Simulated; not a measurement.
**Rn⁺ in [Hg] 6p5: an all-electron calculation**

Aim: the levels, the sizes of the orbitals and the parts of the energy of the radon ion Rn+.

Program: a radial shooting solver on a logarithmic mesh, Libxc functionals. Level of theory: scalar-relativistic Kohn-Sham, r2SCAN, spin-polarised, spherical densities, finite nucleus; open shells are filled with parallel spins first. These are calculated values, not measurements, unless marked.

### Step 1. The atom as given

```
element            : radon (Z = 86)
charge             : +1
electrons          : 85
configuration      : [Hg] 6p5
nuclear rms radius : 5.6915 fm
```

Outer shells as boxes (Hund's rule):

Rn⁺
```
[Hg] core
6p [↑↓][↑↓][↑ ]
```

In the logs a row gives level, spin channel, occupation and eigenvalue; Etot, Ekin, Encl (electron-nucleus), Eh (Hartree) and Exc are energies, all in hartree; err is the last residual, it the number of iterations.

### Step 2. The run

The run's settings:

```text
Z 86
configuration [Hg] 6p5 7s0 5f0 6d0 7p0
relativity scalar-relativistic
functional r2scan,r2scan
spin polarised
nucleus finite rms 5.6915 fm
c 137.035999084
```

What it wrote:

```text
1s      1   1.0000       -3626.36786170
2s      1   1.0000        -661.86428042
2p      1   3.0000        -561.36164672
3s      1   1.0000        -163.06950969
3p      1   3.0000        -134.53670239
3d      1   5.0000        -107.09515246
4s      1   1.0000         -39.42794427
4p      1   3.0000         -30.04849054
4d      1   5.0000         -19.67776228
4f      1   7.0000          -8.39530017
5s      1   1.0000          -7.88510330
5p      1   3.0000          -5.15073825
5d      1   5.0000          -2.08805316
6s      1   1.0000          -1.16945295
6p      1   3.0000          -0.61286953
7s      1   0.0000          -0.17598910
5f      1   0.0000          -0.03192162
6d      1   0.0000          -0.11831448
7p      1   0.0000          -0.09328743
1s      2   1.0000       -3626.36649639
2s      2   1.0000        -661.86411222
2p      2   3.0000        -561.36092524
3s      2   1.0000        -163.06908253
3p      2   3.0000        -134.53611472
3d      2   5.0000        -107.09453717
4s      2   1.0000         -39.42675905
4p      2   3.0000         -30.04730377
4d      2   5.0000         -19.67639929
4f      2   7.0000          -8.39375956
5s      2   1.0000          -7.88162112
5p      2   3.0000          -5.14850817
5d      2   5.0000          -2.08374366
6s      2   1.0000          -1.13978363
6p      2   2.0000          -0.58078639
7s      2   0.0000          -0.17112619
5f      2   0.0000          -0.03195644
6d      2   0.0000          -0.10682788
7p      2   0.0000          -0.09389123
Etot -23549.774285027175
Ekin 26986.990499462012
Encl -59039.24601439311
Eh 8922.270496346795
Exc -419.7892664428713
err 3.5601001793859083e-07
it 12
```

### Step 3. Shells

Radial moments (bohr):

| level | occupation | energy (eV) | <r> | outermost maximum (interpolated) | 90 % within | nodes |
| --- | --- | --- | --- | --- | --- | --- |
| 1s up | 1 | -98678 | 0.01504 | 0.00913 | 0.0277 | 0 |
| 1s down | 1 | -98678 | 0.01504 | 0.00913 | 0.0277 | 0 |
| 2s up | 1 | -18010.2 | 0.06324 | 0.0534 | 0.0985 | 1 |
| 2s down | 1 | -18010.2 | 0.06324 | 0.0534 | 0.0985 | 1 |
| 2p up | 3 | -15275.4 | 0.05800 | 0.0449 | 0.0948 | 0 |
| 2p down | 3 | -15275.4 | 0.05800 | 0.0449 | 0.0948 | 0 |
| 3s up | 1 | -4437.3 | 0.1630 | 0.151 | 0.239 | 2 |
| 3s down | 1 | -4437.3 | 0.1630 | 0.151 | 0.239 | 2 |
| 3p up | 3 | -3660.9 | 0.1659 | 0.152 | 0.248 | 1 |
| 3p down | 3 | -3660.9 | 0.1659 | 0.152 | 0.248 | 1 |
| 3d up | 5 | -2914.2 | 0.1506 | 0.124 | 0.233 | 0 |
| 3d down | 5 | -2914.2 | 0.1506 | 0.124 | 0.233 | 0 |
| 4s up | 1 | -1072.9 | 0.3565 | 0.337 | 0.510 | 3 |
| 4s down | 1 | -1072.9 | 0.3565 | 0.337 | 0.510 | 3 |
| 4p up | 3 | -817.66 | 0.3813 | 0.357 | 0.551 | 2 |
| 4p down | 3 | -817.63 | 0.3813 | 0.357 | 0.551 | 2 |
| 4d up | 5 | -535.46 | 0.3986 | 0.362 | 0.591 | 1 |
| 4d down | 5 | -535.42 | 0.3986 | 0.362 | 0.591 | 1 |
| 4f up | 7 | -228.45 | 0.4073 | 0.322 | 0.639 | 0 |
| 4f down | 7 | -228.41 | 0.4072 | 0.322 | 0.639 | 0 |
| 5s up | 1 | -214.56 | 0.7710 | 0.721 | 1.09 | 4 |
| 5s down | 1 | -214.47 | 0.7712 | 0.721 | 1.09 | 4 |
| 5p up | 3 | -140.16 | 0.8715 | 0.801 | 1.25 | 3 |
| 5p down | 3 | -140.10 | 0.8716 | 0.801 | 1.25 | 3 |
| 5d up | 5 | -56.819 | 1.076 | 0.934 | 1.59 | 2 |
| 5d down | 5 | -56.702 | 1.074 | 0.933 | 1.59 | 2 |
| 6s up | 1 | -31.822 | 1.853 | 1.65 | 2.67 | 5 |
| 6s down | 1 | -31.015 | 1.848 | 1.64 | 2.67 | 5 |
| 6p up | 3 | -16.677 | 2.333 | 2.02 | 3.40 | 4 |
| 6p down | 2 | -15.804 | 2.345 | 2.02 | 3.43 | 4 |

The radial density on a logarithmic grid:

```csv
r (bohr),4πr²ρ (e/bohr)
0.000678,8.993
0.00106,16.96
0.00167,31.05
0.00262,52.90
0.00410,82.08
0.00647,110.9
0.0101,121.7
0.0159,110.7
0.0250,116.4
0.0392,158.9
0.0618,148.8
0.0967,136.8
0.151,146.7
0.239,91.45
0.374,101.4
0.590,38.67
0.923,25.31
1.44,9.059
2.28,3.869
3.57,0.7032
5.58,0.02046
```

Radial Coulomb (F) and exchange (G) integrals, eV:

```
integral  shells   value
      F0  6p, 6p  10.512
      F2  6p, 6p   5.719
      F0  6p, 6s  11.577
      G1  6p, 6s   7.192
      F0  6p, 5d  12.947
      F2  6p, 5d   4.088
      G1  6p, 5d   1.373
      G3  6p, 5d   1.230
      F0  6s, 6s  13.214
      F0  6s, 5d  15.681
```

X-ray form factor f at sin θ/λ (1/Å): 0.05: 83.85, 0.15: 76.66, 0.25: 68.17, 0.4: 57.61, 0.6: 46.62, 1: 32.34, 1.5: 21.62.

### Step 4. Results

```
                        quantity                     value
                    total energy       -23549.7743 hartree
exchange-correlation share of it                    1.78 %
                            −T/E                    1.1460
          highest occupied level       6p down, -15.804 eV
    most extended occupied level  6p down, <r> = 2.35 bohr
 radius at density 0.001 e/bohr³                 4.25 bohr
    maxima of the radial density                         4
         ionisation energy, NIST          19.0 (theory) eV
```

**Reading.** 6 principal shells are occupied and 4 maxima appear in the radial density; where shells overlap, one shows as a shoulder or not at all. Relativity lifts −T/E to 1.146. The top level binds by 15.804 eV, 83 % of the NIST ionisation energy of 19.0 eV; the potential of a semilocal functional falls off too fast, so its top eigenvalue is too shallow. Open shells are spherical and high-spin; term and fine-structure splittings are not resolved. Spin-orbit splitting is averaged out at the scalar-relativistic level.

Cost: the run behind this took 0.39 s on one thread (processor not recorded).
